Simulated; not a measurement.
# Be2ZnSe3: properties of a relaxed candidate, part 4 of 4

The task, for Be2ZnSe3: repeat the electronic structure at other levels of theory.

DFT PBE, scalar-relativistic, plane waves, PAW. The steps go on from the part before.

## Step 7: Variant: mp_grid.grid [6, 6, 6], eigensolver.kind davidson

input.yaml reads:

```yaml
crystal:
  lattice:
    - [-1.8871845406, 1.8871845406, 8.1287059405]
    - [1.8871845406, -1.8871845406, 8.1287059405]
    - [1.8871845406, 1.8871845406, -8.1287059405]
  atoms:
    - { symbol: Be, position: [0.827998996, 0.827998996, 0.0] }
    - { symbol: Be, position: [0.172001004, 0.172001004, 0.0] }
    - { symbol: Zn, position: [0.5, 0.5, 0.0] }
    - { symbol: Se, position: [0.4045472051, 0.9045472051, 0.5] }
    - { symbol: Se, position: [0.0954527949, 0.5954527949, 0.5] }
    - { symbol: Se, position: [0.75, 0.25, 0.5] }
basis:
  ecutwfc: 420
kpoints:
  mp_grid: { grid: [6, 6, 6] }
hamiltonian:
  xc: lda
scf:
  occupations: { method: gaussian, width: 0.02 }
  eigensolver: { kind: davidson }
output:
  forces: true
  eigenvalues: true
  stress: true
```

On the command line:

```bash
$ dft run input.yaml --threads 1 --pin off --max-ram 2560MiB --backend cpu --events-out ev --progress --plain --runs-dir out
```

The log of the run:

```text
Warning: RAYON_NUM_THREADS=1 ignored (pool sized by the plan → 1); use --threads N
basis.fft_grid_basis auto: the FFT boxes are laid along the combinations [[1, 0, 1], [0, 1, 1], [0, 0, 1]] of the cell's own vectors, 3.774, 3.774 and 8.556 Å long. The dense box has 27×27×60 points. Along the cell's own vectors, as sized, it would have 60×60×60, 4.94 times as many. Of the 8 symmetry operations that the crystal satisfies within crystal.symmetry.tolerance (time reversal apart; of a slab, those that keep its plane) the dense box along the cell's own vectors carries 8, and the one as laid loses 6 of those. basis.fft_grid_basis: typed keeps the cell's own vectors: state it where this run's energies or levels are differenced outside the engine with another run's, or held beside a run that keeps those vectors.
Engine: dft, x86_64-unknown-linux-gnu
Pseudopotentials: kind: paw
Pseudopotential: Be, paw, valence charge 2, recommended cutoff 420 eV (normal), Be.paw
Pseudopotential: Zn, paw, valence charge 12, recommended cutoff 420 eV (normal), Zn.paw
Pseudopotential: Se, paw, valence charge 16, recommended cutoff 420 eV (normal), Se.paw
Functional definition: SPW92
  exchange = slater_x
  correlation = pw_c
Crystal: 6 atoms, lattice volume = 115.800 Å³
Basis set: ecut = 420 eV, 2247 PW (Γ), FFT grids on a1+a3, a2+a3, a3
Bands: 39, of which v1, the nominal top of the filled ones, is band 32 counted from 1 (31 counted from 0)
Symmetry: 8 space group operations
Space group: I-4m2 (ITA 119), of the structure as read, at distance tolerance 4.9e-5 Å
k-points: 30 of 216 (time reversal used)
Non-local potential: Be, projectors of the file, l = 0: 2, l = 1: 2, l = 2: 1
Non-local potential: Zn, projectors of the file, l = 0: 2, l = 1: 2, l = 2: 3, l = 3: 1
Non-local potential: Se, projectors of the file, l = 0: 2, l = 1: 2, l = 2: 3, l = 3: 1
PAW form: soft (Blöchl's): semilocal exchange-correlation on the pseudo side does not see the compensation charge
PAW frozen core: Be, regenerated for the run's functional, and the local potential with it (the file was generated under x = pbe(κ = 0.804, μ = 0.2195149727645171), c = pbe(β = 0.06672455060314922))
PAW frozen core: Zn, regenerated for the run's functional, and the local potential with it (the file was generated under x = pbe(κ = 0.804, μ = 0.2195149727645171), c = pbe(β = 0.06672455060314922))
PAW frozen core: Se, regenerated for the run's functional, and the local potential with it (the file was generated under x = pbe(κ = 0.804, μ = 0.2195149727645171), c = pbe(β = 0.06672455060314922))
PAW one-centre angular grid: Be, 110 points (default); XC on 64 Gauss nodes
PAW one-centre angular grid: Zn, 590 points (default); XC on 64 Gauss nodes
PAW one-centre angular grid: Se, 590 points (default); XC on 64 Gauss nodes
Initial density: superposition of atomic densities (neutral atoms: chi_scale 0, normalization atom), corrected by the library's trained network
Initial wavefunctions: pseudopotential atomic-orbital guess
Functional: x = slater, c = lda
SCF iter   1: F=—  HF=-19576.869440 eV  |F-HF|=—  |Δ(HF+E_count)|=         —  Δρ=4.36e-3  dr2=1.68e-2  ethr=1.77e-3  ⟨swp⟩=9.2  Hψ=5057  notcnv=1
preconditioner: auto → Resta (q_TF=auto, 2.472 Å⁻¹)  ε∞=4.6  [insulator: Δε(μ)=2.463 eV  Ē_g=10.642 eV  σ=0.020 eV  W_gap=1.00  n_scr=26 (ndim 8)  ℏωp=20.1 eV  f_vac=0.038  D(μ)=0.00/eV (n_scr^D=0)  ε∞_Penn≈4.6]
SCF iter   2: F=—  HF=-19576.866444 eV  |F-HF|=—  |Δ(HF+E_count)|=   3.00e-3  Δρ=2.24e-3  dr2=4.30e-3  ethr=2.63e-5  ⟨swp⟩=5.9  Hψ=3061  notcnv=0  defer=22
SCF iter   3: F=—  HF=-19576.865997 eV  |F-HF|=—  |Δ(HF+E_count)|=   4.47e-4  Δρ=9.73e-4  dr2=6.08e-4  ethr=6.72e-6  ⟨swp⟩=5.0  Hψ=2935  notcnv=0  defer=9
automatic band count: iteration 3 solves 37 bands in place of 39: the levels show a gap, and the empty bands left out lie too high to hold charge; the band table lists the bands solved (type scf.n_extra_bands for more)
SCF iter   4: F=—  HF=-19576.865744 eV  |F-HF|=—  |Δ(HF+E_count)|=   2.54e-4  Δρ=2.83e-4  dr2=9.45e-5  ethr=9.50e-7  ⟨swp⟩=4.0  Hψ=2731  notcnv=0
SCF iter   5: F=—  HF=-19576.865733 eV  |F-HF|=—  |Δ(HF+E_count)|=   1.03e-5  Δρ=9.22e-5  dr2=9.99e-6  ethr=1.48e-7  ⟨swp⟩=4.0  Hψ=2663  notcnv=0
SCF iter   6: F=—  HF=-19576.865732 eV  |F-HF|=—  |Δ(HF+E_count)|=   1.56e-6  Δρ=3.22e-5  dr2=1.60e-6  ethr=1.56e-8  ⟨swp⟩=4.0  Hψ=3002  notcnv=0
iter 7 solved again at ethr=1.86e-10 eV; its pass at ethr=2.49e-9 eV (dr2=1.19e-7 eV) is discarded
SCF iter   7: F=—  HF=-19576.865732 eV  |F-HF|=—  |Δ(HF+E_count)|=   4.96e-7  Δρ=9.56e-6  dr2=1.24e-7  ethr=1.86e-10  ⟨swp⟩=2.3  Hψ=4391  notcnv=0
SCF iter   8: F=-19576.865732 eV  HF=-19576.865732 eV  |F-HF|=8.87e-9  |Δ(HF+E_count)|=   2.04e-9  Δρ=3.64e-6  dr2=1.49e-8  ethr=1.86e-10  ⟨swp⟩=3.0  Hψ=2554  notcnv=0
SCF 1 converged in 8 iterations: F = -19576.865732 eV  dr2 = 1.49e-8
  Residual-converged pass: ⟨swp⟩=3.0  Hψ=2661  notcnv=0  max |occ|·‖R‖ = 6.5e-6 eV (tolerance 6.7e-6 eV)  dr2=1.51e-8  dr2_onsite=6.26e-9  max |Δocc| = 0.0e0
SCF converged after 8 iterations
Free energy (F): -19576.865732 eV
Harris-Foulkes:  -19576.865732 eV  (|F-HF|=8.87e-9)
Internal energy: -19576.865732 eV  (E = F + TS)
E sigma→0 (E₀):  -19576.865732 eV
Fermi energy:    7.731769 eV
--- Per-component energies (eV) ---
  E_band       = -1183.737852
  E_kinetic    = 528.195423
  E_local      = -9671.588090  (includes V_loc(G=0)·N_el)
  E_nonlocal   = -1142.752591
  E_hartree    = 4625.858625
  E_xc         = -484.869603
  E_vxc        = -390.021489  (∫ρ·V_xc dr)
  E_paw        = -7346.643192  (= ΣΔE_a)
  E_vpaw       = 240.706144  (= ΣTr[D̂ρ^β])
  E_aug_tail   = -0.002158  (compensation charges beyond the density's cutoff)
  E_ewald      = -6093.333947
  E_core_change = 8.269802  (= ΣΔE_core)
  E_smearing   = -0.000000  (= −TS)
  E_closure    = -0.000000  (closes the sum)
  Σ components = -19576.865732   (vs F -19576.865732, Δ=0.00e0)
--- Forces (eV/Å), atoms counted from 1 ---
  atom   1  Be    -0.00000000    -0.00000000     0.01004598
  atom   2  Be    -0.00000000    -0.00000000    -0.01004598
  atom   3  Zn    -0.00000000    -0.00000000    -0.00000000
  atom   4  Se     0.00000000     0.00000000     0.19703829
  atom   5  Se     0.00000000     0.00000000    -0.19703829
  atom   6  Se     0.00000000     0.00000000     0.00000000
  max |Σ_I F_I| component: 9.92e-18 eV/Å
--- Stress (GPa, compression-positive) ---
       -4.527379       0.000000       0.000000
        0.000000      -4.527379       0.000000
        0.000000       0.000000      -4.954074
  P = ⅓ Tr σ = -4.6696 GPa (-46.696 kbar)
--- Band table (eV; the first three rows and the last of 30) ---
  k-point 0: bands = ["-40.5106", "-40.5106", "-40.5101", "-40.5101", "-40.5094", "-40.5094", "-40.4997", "-40.4996", "-40.4942", "-40.4942", "-40.4907", "-40.4848", "-40.4830", "-40.4830", "-40.4766", "-7.1311", "-6.2400", "-5.9589", "-0.0935", "-0.0371", "-0.0371", "0.0696", "0.2240", "2.0850", "2.7829", "4.0409", "4.0409", "4.6779", "4.6779", "6.2345", "6.5002", "6.5002", "8.9632", "9.2845", "9.8685", "10.8008", "11.2521"]
  k-point 1: bands = ["-40.5107", "-40.5106", "-40.5102", "-40.5101", "-40.5093", "-40.5093", "-40.4994", "-40.4994", "-40.4943", "-40.4943", "-40.4905", "-40.4849", "-40.4830", "-40.4830", "-40.4765", "-6.8292", "-6.0953", "-5.8625", "-0.0504", "-0.0315", "0.0154", "0.1274", "0.1880", "1.7312", "2.4165", "3.4179", "3.6666", "4.3724", "4.4907", "4.9719", "5.5200", "5.7832", "10.3717", "10.7838", "10.9980", "11.3706", "12.1632"]
  k-point 2: bands = ["-40.5108", "-40.5106", "-40.5102", "-40.5101", "-40.5092", "-40.5092", "-40.4989", "-40.4988", "-40.4944", "-40.4944", "-40.4899", "-40.4850", "-40.4831", "-40.4830", "-40.4763", "-6.1166", "-5.8107", "-5.7101", "-0.0337", "0.0542", "0.0604", "0.1829", "0.2257", "1.7261", "1.9656", "2.5481", "2.6038", "2.8472", "4.3133", "4.4179", "4.7260", "4.8400", "9.5460", "9.7357", "10.4590", "11.1118", "13.6828"]
  k-point 29: bands = ["-40.5106", "-40.5106", "-40.5101", "-40.5101", "-40.5094", "-40.5094", "-40.4997", "-40.4996", "-40.4942", "-40.4942", "-40.4907", "-40.4848", "-40.4830", "-40.4830", "-40.4766", "-6.9246", "-6.7269", "-5.6509", "-0.0359", "-0.0359", "-0.0310", "0.0432", "0.2240", "1.4410", "3.8335", "3.8335", "4.3549", "4.6770", "5.2730", "5.2730", "5.9787", "5.9787", "9.0116", "10.1441", "10.4482", "10.8001", "10.9828"]
```

It took 9.4 s on 1 thread of Intel Xeon 6975P-C (Granite Rapids), shared host; peak memory 0.38 GiB.

| run | ending | energy change | pressure (GPa) | gap (eV) | force (eV/Å) | cycles | time |
| --- | --- | --- | --- | --- | --- | --- | --- |
| step 6 | converged | 0 | -4.7 | 2.46 | 0.20 | 7 | 1.9 min |
| variant | converged | +0.7 meV/atom | -4.7 | 2.46 | 0.20 | 8 | 9.4 s |

Changing the k-point mesh and solver moves the energy by +0.7 meV/atom. Sampling errors of the energy have no fixed sign.

## Step 8: The levels side by side

| level | gap (eV) | pressure (GPa) | CPU time | against the first |
| --- | --- | --- | --- | --- |
| PBE | 2.65 | 0.0 | 1.9 min | × 1 |
| r2SCAN | 3.11 | -1.3 | 2.6 min | × 1.4 |
| LDA | 2.46 | -4.7 | 1.9 min | × 1 |

All at the geometry relaxed with the first.

## Step 9: Outcome

The summary covers parts 1 to 4.

| quantity | value |
| --- | --- |
| gap (r2SCAN) | 3.11 eV, indirect on the path |
| Bader charges (r2SCAN) | Be +1.64, Zn +0.82, Se -1.63 to -1.23 e |
| gap over the zone (r2SCAN) | 3.11 eV, indirect |
| valence top, conduction bottom (fractional k) (r2SCAN) | (0.000, 0.000, 0.000), (0.000, 0.000, 0.500) |
| hole masses (r2SCAN) | 0.16 to 4.03 m0 along the directions sampled |
| electron masses (r2SCAN) | 0.28 to 0.90 m0 along the directions sampled |
| gap (LDA) | 2.46 eV, direct on the path |
| Bader charges (LDA) | Be +1.54, Zn +0.67, Se -1.53 to -1.11 e |

The gap runs from 2.46 eV with LDA to 3.11 eV with r2SCAN. At this fixed cell LDA gives -4.7 GPa, so it would relax to a smaller volume.
